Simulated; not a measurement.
# CH5FSSi: a spread of methods and bases

Aim: run CH5FSSi under a spread of inputs, and see what each costs and gives.

Program: an electronic-structure code, Gaussian basis. Level of theory: the settings change from run to run. These are calculated values, not measurements.

### Step 1. The relaxed structure

The geometry comes from an earlier relaxation with PBE0-D4 in a triple-zeta def2 set; it is a stationary point, not always the lowest conformer.

9 atoms, charge 0, spin multiplicity 1.

Atoms are counted from 1 here; the program's logs count them from 0.

Bond lengths: F1–Si2 1.604 Å, Si2–C3 1.863 Å, Si2–H5 1.485 Å, Si2–H6 1.480 Å, C3–S4 1.814 Å, C3–H7 1.094 Å, C3–H8 1.092 Å, S4–H9 1.343 Å. Angles: F1–Si2–C3 108.0°, F1–Si2–H5 107.1°, F1–Si2–H6 108.2°, C3–Si2–H5 111.5°, C3–Si2–H6 110.7°, H5–Si2–H6 111.3°, Si2–C3–S4 111.0°, Si2–C3–H7 108.7°, Si2–C3–H8 112.7°, S4–C3–H7 105.7°, S4–C3–H8 111.1°, H7–C3–H8 107.3°, C3–S4–H9 97.1°.

### Step 2. wB97M-V/ANO-RCC-VTZP

Set apart from the defaults: coordinates scaled by 1.25, relativity set to scalar, high accuracy.

Contents of in.yaml:

```yaml
crystal:
  periodic: [false, false, false]
  atoms:
    - {symbol: F, position_ang: [-1.504883, 1.278038, -1.435356]}
    - {symbol: Si, position_ang: [0.377217, 0.996197, -0.805104]}
    - {symbol: C, position_ang: [0.443198, -1.000099, 0.391471]}
    - {symbol: S, position_ang: [-1.056690, -0.978406, 2.092558]}
    - {symbol: H, position_ang: [1.452935, 0.919088, -2.316200]}
    - {symbol: H, position_ang: [0.842883, 2.422497, 0.278011]}
    - {symbol: H, position_ang: [1.670885, -1.116037, 0.982847]}
    - {symbol: H, position_ang: [0.269202, -2.097337, -0.402413]}
    - {symbol: H, position_ang: [-2.384119, -0.482065, 1.192936]}
basis:
  gaussian: {orbitals: ANO-RCC-VTZP}
hamiltonian: {xc: {name: wB97M-V}, pseudopotentials: {relativity: scalar}}
accuracy: high
```

Run with:

```bash
$ dft run in.yaml --threads 2 --pin off --events-out ev --progress --plain --max-ram 4352MiB
```

Log:

```text
Functional definition: wB97M-V
  name "wB97M-V"
  cite "Mardirossian & Head-Gordon, J. Chem. Phys. 144, 214110 (2016) doi:10.1063/1.4952647"
  cite "Becke, J. Chem. Phys. 107, 8554 (1997) doi:10.1063/1.475007"
  cite "Vydrov & Van Voorhis, J. Chem. Phys. 133, 244103 (2010) doi:10.1063/1.3521275"
  # Of w^i u^j: cxij and so on, Table III.
  parameter omega = 0.3/bohr
  parameter cx = 0.15
  parameter cx01 = 1.007
  parameter cx10 = 0.259
  parameter css00 = 0.443
  parameter css04 = -1.437
  parameter css10 = -4.535
  parameter css20 = -3.390
  parameter css43 = 4.278
  parameter cos00 = 1.000
  parameter cos10 = 1.358
  parameter cos20 = 2.924
  parameter cos21 = -8.812
  parameter cos60 = -1.390
  parameter cos61 = 9.142
  parameter b = 6.0
  parameter c = 0.01
  gx(w, u) = 1 - cx + cx01*u + cx10*w
  gss(w, u) = css00 + css04*u^4 + css10*w + css20*w^2 + css43*w^4*u^3
  gos(w, u) = cos00 + cos10*w + (cos20 + cos21*u)*w^2 + (cos60 + cos61*u)*w^6
  exchange = spin_sum(e_x_unif_sr(omega)*gx(b97_w, b97_u_x)) + cx*exact_x_sr(omega) + exact_x_lr(omega)
  correlation = spin_sum(e_c_pw_mod_same_spin*gss(b97_w, b97_u_same))
      + integral(e_c_pw_mod_opposite_spin*gos(b97_w_opposite, b97_u_opposite)) + vv10(b, c)
3809 factors; integrals over basis functions are off by at most 3.4e-9 eV
729 factors; integrals over basis functions are off by at most 1.6e-9 eV
mean field evaluation 1: about -22587.6999 eV, gradient 3.9e1 eV
mean field evaluation 2: about -22584.9142 eV, gradient 6.3e1 eV
mean field evaluation 4: about -22590.8776 eV, gradient 2.2e0 eV
mean field evaluation 8: about -22590.9521 eV, gradient 2.9e-1 eV
mean field evaluation 16: about -22590.9525 eV, gradient 4.1e-4 eV
mean field -22590.95251401 eV, -830.2021921924 hartree, gradient 1.9e-8 eV, S^2 0.000000; 0 other end points of the search recorded, 0 dependent functions left out
reference -22590.95252271 eV, -830.2021925118 hartree; 25, 25 occupied and 173, 173 virtual orbitals, 3809 factors
Total energy: -22590.95252271 eV, -830.2021925118 hartree
Relativity: scalar
```

Wall time 2.3 min (2 threads of AMD EPYC 7B13, shared host); peak memory 1.9 GiB.

### Step 3. PBE-QIDH/aug-cc-pVTZ

Options: atoms shaken by 0.03 Å, high accuracy.

Contents of in.yaml:

```yaml
crystal:
  periodic: [false, false, false]
  atoms:
    - {symbol: F, position_ang: [-1.251224, 1.014551, -1.183759]}
    - {symbol: Si, position_ang: [0.312937, 0.827872, -0.624755]}
    - {symbol: C, position_ang: [0.357540, -0.824474, 0.276546]}
    - {symbol: S, position_ang: [-0.805215, -0.735466, 1.662849]}
    - {symbol: H, position_ang: [1.173901, 0.701030, -1.868151]}
    - {symbol: H, position_ang: [0.665826, 1.970943, 0.239155]}
    - {symbol: H, position_ang: [1.327210, -0.917136, 0.757853]}
    - {symbol: H, position_ang: [0.228432, -1.681895, -0.354771]}
    - {symbol: H, position_ang: [-1.878994, -0.450853, 0.919163]}
basis:
  gaussian: {orbitals: aug-cc-pVTZ}
hamiltonian: {xc: {name: PBE-QIDH}}
accuracy: high
output: {forces: true}
```

Same command.

Log:

```text
Functional definition: PBE-QIDH
  name "PBE-QIDH"
  cite "Brémond, Sancho-García, Pérez-Jiménez & Adamo, J. Chem. Phys. 141, 031101 (2014) doi:10.1063/1.4890314"
  cite "Perdew, Burke & Ernzerhof, Phys. Rev. Lett. 77, 3865 (1996) doi:10.1103/PhysRevLett.77.3865"
  parameter a = 3^(-1/3)
  parameter c = 1/3
  exchange = (1 - a)*pbe_x + a*exact_x
  correlation = (1 - c)*pbe_c + c*(mp2_os + mp2_ss)
4723 factors; integrals over basis functions are off by at most 4.0e-9 eV
mean field evaluation 1: about -22525.7502 eV, gradient 3.8e1 eV
mean field evaluation 2: about -22525.8567 eV, gradient 3.8e1 eV
mean field evaluation 4: about -22528.7924 eV, gradient 2.9e0 eV
mean field evaluation 8: about -22528.8163 eV, gradient 6.0e-2 eV
mean field evaluation 16: about -22528.8163 eV, gradient 2.2e-5 eV
mean field -22528.81634118 eV, -827.9187299583 hartree, gradient 2.9e-8 eV, S^2 0.000000; 0 other end points of the search recorded, 0 dependent functions left out
12 core orbitals not correlated: weight in the atoms' cores, before any rotation towards them, 1.000 or more for the frozen orbitals, at most 0.000 for the correlated occupied ones
reference -22528.81634354 eV, -827.9187300450 hartree; 13, 13 occupied and 282, 282 virtual orbitals, 4723 factors
second order -22.87648254 eV of doubles, -0.00000000 eV of singles
the calculation of the forces begins
Total energy: -22536.44183772 eV, -828.1989617873 hartree
Atom 0 at    -1.251224     1.014551    -1.183759 Å, force     1.686343    -0.071111     0.705758 eV/Å
Atom 1 at     0.312937     0.827872    -0.624755 Å, force    -1.215721    -0.711840    -1.315528 eV/Å
Atom 2 at     0.357540    -0.824474     0.276546 Å, force     0.248149     1.086133     0.450548 eV/Å
Atom 3 at    -0.805215    -0.735466     1.662849 Å, force    -0.170553    -0.200038    -0.143682 eV/Å
Atom 4 at     1.173901     0.701030    -1.868151 Å, force    -0.336636     0.309277     0.549298 eV/Å
Atom 5 at     0.665826     1.970943     0.239155 Å, force    -0.061320    -0.084474    -0.057494 eV/Å
Atom 6 at     1.327210    -0.917136     0.757853 Å, force     0.165172    -0.019968    -0.039965 eV/Å
Atom 7 at     0.228432    -1.681895    -0.354771 Å, force    -0.245354    -0.338539    -0.239647 eV/Å
Atom 8 at    -1.878994    -0.450853     0.919163 Å, force    -0.070079     0.030560     0.090712 eV/Å
Dipole moment:     0.370211    -0.082617    -0.059824 e Å
```

Run time: 2.1 min. Hardware: 2 threads of AMD EPYC 7B13, shared host; peak memory 3 GiB.

Largest force 1.928 eV/Å, dipole 1.84 D.

### Step 4. B2GP-PLYP/6-31++G**

This run has charge -1, multiplicity 2, high accuracy, the search for lower states set to full.

Contents of in.yaml:

```yaml
crystal:
  periodic: [false, false, false]
  atoms:
    - {symbol: F, position_ang: [-1.203907, 1.022430, -1.148285]}
    - {symbol: Si, position_ang: [0.301773, 0.796958, -0.644083]}
    - {symbol: C, position_ang: [0.354558, -0.800079, 0.313177]}
    - {symbol: S, position_ang: [-0.845352, -0.782725, 1.674046]}
    - {symbol: H, position_ang: [1.162348, 0.735270, -1.852960]}
    - {symbol: H, position_ang: [0.674307, 1.937998, 0.222409]}
    - {symbol: H, position_ang: [1.336708, -0.892829, 0.786278]}
    - {symbol: H, position_ang: [0.215362, -1.677870, -0.321930]}
    - {symbol: H, position_ang: [-1.907295, -0.385652, 0.954349]}
basis:
  gaussian: {orbitals: "6-31++G**"}
total_charge: -1
magnetization: {spin_polarized: true, initial_magnetization: 1}
hamiltonian: {xc: {name: B2GP-PLYP}}
accuracy: high
scf: {lower_state_search: full}
```

Same command.

Log:

```text
Functional definition: B2GP-PLYP
  name "B2GP-PLYP"
  cite "Karton, Tarnopolsky, Lamère, Schatz & Martin, J. Phys. Chem. A 112, 12868 (2008) doi:10.1021/jp801805p"
  cite "Becke, Phys. Rev. A 38, 3098 (1988) doi:10.1103/PhysRevA.38.3098"
  cite "Lee, Yang & Parr, Phys. Rev. B 37, 785 (1988) doi:10.1103/PhysRevB.37.785"
  parameter a = 0.65
  parameter c = 0.36
  exchange = (1 - a)*b88_x + a*exact_x
  correlation = (1 - c)*lyp_c + c*(mp2_os + mp2_ss)
2423 factors; integrals over basis functions are off by at most 3.8e-9 eV
mean field evaluation 1: about -22525.9631 eV, gradient 1.7e1 eV
mean field evaluation 2: about -22526.0193 eV, gradient 1.7e1 eV
mean field evaluation 4: about -22527.9459 eV, gradient 2.4e0 eV
mean field evaluation 8: about -22528.0834 eV, gradient 3.0e-1 eV
mean field evaluation 16: about -22528.1134 eV, gradient 5.0e-2 eV
mean field evaluation 32: about -22528.1144 eV, gradient 1.7e-4 eV
mean field evaluation 64: about -22527.7560 eV, gradient 2.1e0 eV
mean field evaluation 96: about -22527.8232 eV, gradient 8.6e-1 eV
mean field evaluation 128: about -22528.1144 eV, gradient 1.3e-4 eV
mean field evaluation 160: about -22528.0729 eV, gradient 2.1e-1 eV
mean field evaluation 192: about -22528.1144 eV, gradient 2.9e-6 eV
mean field evaluation 224: about -22528.1143 eV, gradient 2.2e-2 eV
mean field evaluation 256: about -22528.1144 eV, gradient 5.8e-7 eV
mean field evaluation 288: about -22528.1144 eV, gradient 2.5e-3 eV
mean field -22528.11444667 eV, -827.8929358108 hartree, gradient 6.2e-8 eV, S^2 0.750232; 11 other end points of the search recorded, 0 dependent functions left out
12 core orbitals not correlated: weight in the atoms' cores, before any rotation towards them, 1.000 or more for the frozen orbitals, at most 0.000 for the correlated occupied ones
reference -22528.11446202 eV, -827.8929363747 hartree; 14, 13 occupied and 88, 89 virtual orbitals, 2423 factors
second order -17.46620770 eV of doubles, -0.00000000 eV of singles
Total energy: -22534.40229679 eV, -828.1240100406 hartree
```

Wall time 81 s (2 threads of AMD EPYC 7B13, shared host); peak memory 0.73 GiB.

⟨S²⟩ 0.750.

### Step 5. CAM-B3LYP/x2c-TZVPPall

This run has unrestricted orbitals.

Edit in.yaml of step 4 so:

```diff
@@ -13,7 +13,5 @@
 basis:
-  gaussian: {orbitals: "6-31++G**"}
-total_charge: -1
-magnetization: {spin_polarized: true, initial_magnetization: 1}
-hamiltonian: {xc: {name: B2GP-PLYP}}
-accuracy: high
-scf: {lower_state_search: full}
+  gaussian: {orbitals: x2c-TZVPPall}
+magnetization: {spin_polarized: true, initial_magnetization: 0}
+hamiltonian: {xc: {name: CAM-B3LYP}}
+output: {forces: true}
```

Same command.

Log:

```text
Functional definition: CAM-B3LYP
  name "CAM-B3LYP"
  cite "Yanai, Tew & Handy, Chem. Phys. Lett. 393, 51 (2004) doi:10.1016/j.cplett.2004.06.011"
  cite "Iikura, Tsuneda, Yanai & Hirao, J. Chem. Phys. 115, 3540 (2001) doi:10.1063/1.1383587"
  cite "Becke, Phys. Rev. A 38, 3098 (1988) doi:10.1103/PhysRevA.38.3098"
  cite "Lee, Yang & Parr, Phys. Rev. B 37, 785 (1988) doi:10.1103/PhysRevB.37.785"
  cite "Vosko, Wilk & Nusair, Can. J. Phys. 58, 1200 (1980) doi:10.1139/p80-159"
  parameter alpha = 0.19
  parameter beta = 0.46
  parameter omega = 0.33/bohr
  parameter ac = 0.81
  # Exact exchange under (alpha + beta erf(omega r))/r, Becke's under what is left of 1/r.
  exchange = (1 - alpha - beta)*b88_x + beta*b88_x_sr(omega) + alpha*exact_x + beta*exact_x_lr(omega)
  correlation = (1 - ac)*vwn5_c + ac*lyp_c
1237 factors; their error is unknown
279 factors; integrals over basis functions are off by at most 1.3e-5 eV
mean field evaluation 1: about -22597.0968 eV, gradient 3.2e1 eV
mean field evaluation 2: about -22596.3777 eV, gradient 3.6e1 eV
mean field evaluation 4: about -22600.7903 eV, gradient 1.5e0 eV
mean field evaluation 8: about -22600.8226 eV, gradient 2.8e-2 eV
mean field -22600.82263536 eV, -830.5649124616 hartree, gradient 2.7e-5 eV, S^2 0.000000; 0 other end points of the search recorded, 0 dependent functions left out
the calculation of the forces begins
reference -22600.82275913 eV, -830.5649170100 hartree; 25, 25 occupied and 191, 191 virtual orbitals, 1237 factors
Total energy: -22600.82275913 eV, -830.5649170100 hartree
Relativity: scalar
Atom 0 at    -1.203907     1.022430    -1.148285 Å, force     0.037377    -0.001604     0.013427 eV/Å
Atom 1 at     0.301773     0.796958    -0.644083 Å, force     0.146910     0.035499    -0.040813 eV/Å
Atom 2 at     0.354558    -0.800079     0.313177 Å, force     0.122676     0.010167    -0.104176 eV/Å
Atom 3 at    -0.845352    -0.782725     1.674046 Å, force    -0.164333     0.001478     0.019728 eV/Å
Atom 4 at     1.162348     0.735270    -1.852960 Å, force    -0.096398     0.013383     0.132607 eV/Å
Atom 5 at     0.674307     1.937998     0.222409 Å, force    -0.047898    -0.119909    -0.102598 eV/Å
Atom 6 at     1.336708    -0.892829     0.786278 Å, force    -0.094861    -0.002013    -0.062716 eV/Å
Atom 7 at     0.215362    -1.677870    -0.321930 Å, force     0.019864     0.102239     0.067171 eV/Å
Atom 8 at    -1.907295    -0.385652     0.954349 Å, force     0.076663    -0.039239     0.077369 eV/Å
Dipole moment:     0.301824    -0.101526    -0.110908 e Å
```

Run time: 8 s. Hardware: 2 threads of AMD EPYC 7B13, shared host; peak memory 0.8 GiB.

Largest force 0.166 eV/Å, dipole 1.62 D, ⟨S²⟩ 0.000.

### Step 6. wB97M-V/STO-3G

Options: unrestricted orbitals, relativity set to none.

Edit in.yaml of step 5 so:

```diff
@@ -13,5 +13,5 @@
 basis:
-  gaussian: {orbitals: x2c-TZVPPall}
+  gaussian: {orbitals: STO-3G}
 magnetization: {spin_polarized: true, initial_magnetization: 0}
-hamiltonian: {xc: {name: CAM-B3LYP}}
+hamiltonian: {xc: {name: wB97M-V}, pseudopotentials: {relativity: none}}
 output: {forces: true}
```

The command is unchanged.

Log:

```text
Functional definition: wB97M-V
  name "wB97M-V"
  cite "Mardirossian & Head-Gordon, J. Chem. Phys. 144, 214110 (2016) doi:10.1063/1.4952647"
  cite "Becke, J. Chem. Phys. 107, 8554 (1997) doi:10.1063/1.475007"
  cite "Vydrov & Van Voorhis, J. Chem. Phys. 133, 244103 (2010) doi:10.1063/1.3521275"
  # Of w^i u^j: cxij and so on, Table III.
  parameter omega = 0.3/bohr
  parameter cx = 0.15
  parameter cx01 = 1.007
  parameter cx10 = 0.259
  parameter css00 = 0.443
  parameter css04 = -1.437
  parameter css10 = -4.535
  parameter css20 = -3.390
  parameter css43 = 4.278
  parameter cos00 = 1.000
  parameter cos10 = 1.358
  parameter cos20 = 2.924
  parameter cos21 = -8.812
  parameter cos60 = -1.390
  parameter cos61 = 9.142
  parameter b = 6.0
  parameter c = 0.01
  gx(w, u) = 1 - cx + cx01*u + cx10*w
  gss(w, u) = css00 + css04*u^4 + css10*w + css20*w^2 + css43*w^4*u^3
  gos(w, u) = cos00 + cos10*w + (cos20 + cos21*u)*w^2 + (cos60 + cos61*u)*w^6
  exchange = spin_sum(e_x_unif_sr(omega)*gx(b97_w, b97_u_x)) + cx*exact_x_sr(omega) + exact_x_lr(omega)
  correlation = spin_sum(e_c_pw_mod_same_spin*gss(b97_w, b97_u_same))
      + integral(e_c_pw_mod_opposite_spin*gos(b97_w_opposite, b97_u_opposite)) + vv10(b, c)
405 factors; integrals over basis functions are off by at most 2.6e-5 eV
165 factors; integrals over basis functions are off by at most 2.2e-6 eV
mean field evaluation 1: about -22284.5796 eV, gradient 1.5e1 eV
mean field evaluation 2: about -22286.0873 eV, gradient 8.5e0 eV
mean field evaluation 4: about -22286.5268 eV, gradient 3.3e-1 eV
mean field evaluation 8: about -22286.4970 eV, gradient 2.1e-3 eV
mean field -22286.49700037 eV, -819.0136584332 hartree, gradient 5.8e-5 eV, S^2 0.000000; 0 other end points of the search recorded, 0 dependent functions left out
the calculation of the forces begins
reference -22286.49702604 eV, -819.0136593768 hartree; 25, 25 occupied and 8, 8 virtual orbitals, 405 factors
Total energy: -22286.49702604 eV, -819.0136593768 hartree
Atom 0 at    -1.203907     1.022430    -1.148285 Å, force    -1.511373     0.221863    -0.408923 eV/Å
Atom 1 at     0.301773     0.796958    -0.644083 Å, force     1.881575     0.639874    -0.385761 eV/Å
Atom 2 at     0.354558    -0.800079     0.313177 Å, force    -0.040025     0.295482     0.296140 eV/Å
Atom 3 at    -0.845352    -0.782725     1.674046 Å, force     0.140971    -0.318293     0.755985 eV/Å
Atom 4 at     1.162348     0.735270    -1.852960 Å, force    -0.370923     0.066629     0.902491 eV/Å
Atom 5 at     0.674307     1.937998     0.222409 Å, force    -0.057057    -0.768371    -0.502438 eV/Å
Atom 6 at     1.336708    -0.892829     0.786278 Å, force     0.080504    -0.132300    -0.022201 eV/Å
Atom 7 at     0.215362    -1.677870    -0.321930 Å, force     0.038764    -0.128746    -0.196253 eV/Å
Atom 8 at    -1.907295    -0.385652     0.954349 Å, force    -0.162437     0.123862    -0.439039 eV/Å
Dipole moment:     0.136278     0.015941    -0.139952 e Å
```

Run time: 3.5 s. Hardware: 2 threads of AMD EPYC 7B13, shared host.

Largest force 2.024 eV/Å, dipole 0.94 D, ⟨S²⟩ 0.000.

### Step 7. PBE/6-31G*

Options: multiplicity 3, atoms shaken by 0.15 Å.

Contents of in.yaml:

```yaml
crystal:
  periodic: [false, false, false]
  atoms:
    - {symbol: F, position_ang: [-1.313561, 0.948553, -1.355009]}
    - {symbol: Si, position_ang: [0.092007, 0.661472, -0.654522]}
    - {symbol: C, position_ang: [0.186238, -0.532555, 0.216674]}
    - {symbol: S, position_ang: [-0.991553, -0.530034, 1.723609]}
    - {symbol: H, position_ang: [1.146823, 0.929748, -1.855208]}
    - {symbol: H, position_ang: [0.834445, 1.728495, 0.249353]}
    - {symbol: H, position_ang: [1.136789, -0.899690, 0.863865]}
    - {symbol: H, position_ang: [0.058022, -1.442877, -0.406836]}
    - {symbol: H, position_ang: [-2.180856, -0.076590, 1.052685]}
basis:
  gaussian: {orbitals: "6-31G*"}
magnetization: {spin_polarized: true, initial_magnetization: 2}
hamiltonian: {xc: {name: PBE}}
```

The command is unchanged.

Log:

```text
Functional definition: PBE
  name "PBE"
  cite "Perdew, Burke & Ernzerhof, Phys. Rev. Lett. 77, 3865 (1996) doi:10.1103/PhysRevLett.77.3865"
  parent pbe
  parameter kappa = 0.804
  parameter beta = 0.06672455060314922
  exchange = pbe_x(kappa = kappa, mu = beta*pi^2/3)
  correlation = pbe_c(beta = beta)
935 factors; their error is unknown
mean field evaluation 1: about -22517.2324 eV, gradient 4.8e1 eV
mean field evaluation 2: about -22473.4013 eV, gradient 8.7e1 eV
mean field evaluation 4: about -22520.9732 eV, gradient 2.5e1 eV
mean field evaluation 8: about -22527.5485 eV, gradient 3.4e0 eV
mean field evaluation 16: about -22527.6710 eV, gradient 2.0e-1 eV
mean field evaluation 32: about -22522.0385 eV, gradient 1.8e1 eV
mean field evaluation 64: about -22527.5697 eV, gradient 2.5e-1 eV
mean field -22527.60270423 eV, -827.8741296230 hartree, gradient 1.3e-5 eV, S^2 2.003621; 8 other end points of the search recorded, 0 dependent functions left out
reference -22527.60273922 eV, -827.8741309088 hartree; 26, 24 occupied and 52, 54 virtual orbitals, 935 factors
Total energy: -22527.60273922 eV, -827.8741309088 hartree
```

Wall time 6 s (2 threads of AMD EPYC 7B13, shared host).

⟨S²⟩ 2.004.

### Step 8. wB97/aug-pcseg-2

This run has density fitting with def2-universal-jkfit.

Contents of in.yaml:

```yaml
crystal:
  periodic: [false, false, false]
  atoms:
    - {symbol: F, position_ang: [-1.203907, 1.022430, -1.148285]}
    - {symbol: Si, position_ang: [0.301773, 0.796958, -0.644083]}
    - {symbol: C, position_ang: [0.354558, -0.800079, 0.313177]}
    - {symbol: S, position_ang: [-0.845352, -0.782725, 1.674046]}
    - {symbol: H, position_ang: [1.162348, 0.735270, -1.852960]}
    - {symbol: H, position_ang: [0.674307, 1.937998, 0.222409]}
    - {symbol: H, position_ang: [1.336708, -0.892829, 0.786278]}
    - {symbol: H, position_ang: [0.215362, -1.677870, -0.321930]}
    - {symbol: H, position_ang: [-1.907295, -0.385652, 0.954349]}
basis:
  gaussian: {orbitals: aug-pcseg-2, fitting: {mean_field: def2-universal-jkfit}}
hamiltonian: {xc: {name: wB97}}
```

Same command.

Log:

```text
Functional definition: wB97
  name "wB97"
  cite "Chai & Head-Gordon, J. Chem. Phys. 128, 084106 (2008) doi:10.1063/1.2834918"
  cite "Becke, J. Chem. Phys. 107, 8554 (1997) doi:10.1063/1.475007"
  parameter omega = 0.4/bohr
  parameter cx1 = 1.13116
  parameter cx2 = -2.74915
  parameter cx3 = 12.0900
  parameter cx4 = -5.71642
  parameter css1 = -2.55352
  parameter css2 = 11.8926
  parameter css3 = -26.9452
  parameter css4 = 17.0927
  parameter cos1 = 3.99051
  parameter cos2 = -17.0066
  parameter cos3 = 1.07292
  parameter cos4 = 8.88211
  # The coefficients of nought are those of the uniform gas.
  exchange = spin_sum(e_x_unif_sr(omega)*poly(b97_u_x, 1, cx1, cx2, cx3, cx4)) + exact_x_lr(omega)
  correlation = spin_sum(e_c_pw_same_spin*poly(b97_u_same, 1, css1, css2, css3, css4))
      + integral(e_c_pw_opposite_spin*poly(b97_u_opposite, 1, cos1, cos2, cos3, cos4))
498 factors; integrals over basis functions are off by at most 1.2e0 eV
498 factors; integrals over basis functions are off by at most 8.7e-3 eV
mean field evaluation 1: about -22549.0137 eV, gradient 3.9e1 eV
mean field evaluation 2: about -22549.8771 eV, gradient 3.7e1 eV
mean field evaluation 4: about -22551.9078 eV, gradient 2.0e0 eV
mean field evaluation 8: about -22551.9162 eV, gradient 8.4e-2 eV
mean field evaluation 16: about -22551.9162 eV, gradient 4.9e-5 eV
mean field -22551.91622729 eV, -828.7676351151 hartree, gradient 4.9e-5 eV, S^2 0.000000; 0 other end points of the search recorded, 0 dependent functions left out
reference -22551.91620762 eV, -828.7676343921 hartree; 25, 25 occupied and 282, 282 virtual orbitals, 498 factors
Total energy: -22551.91620762 eV, -828.7676343921 hartree
```

It took 10 s on 2 threads of AMD EPYC 7B13, shared host; peak memory 0.78 GiB.

(Part 1 of 2 ends here.)
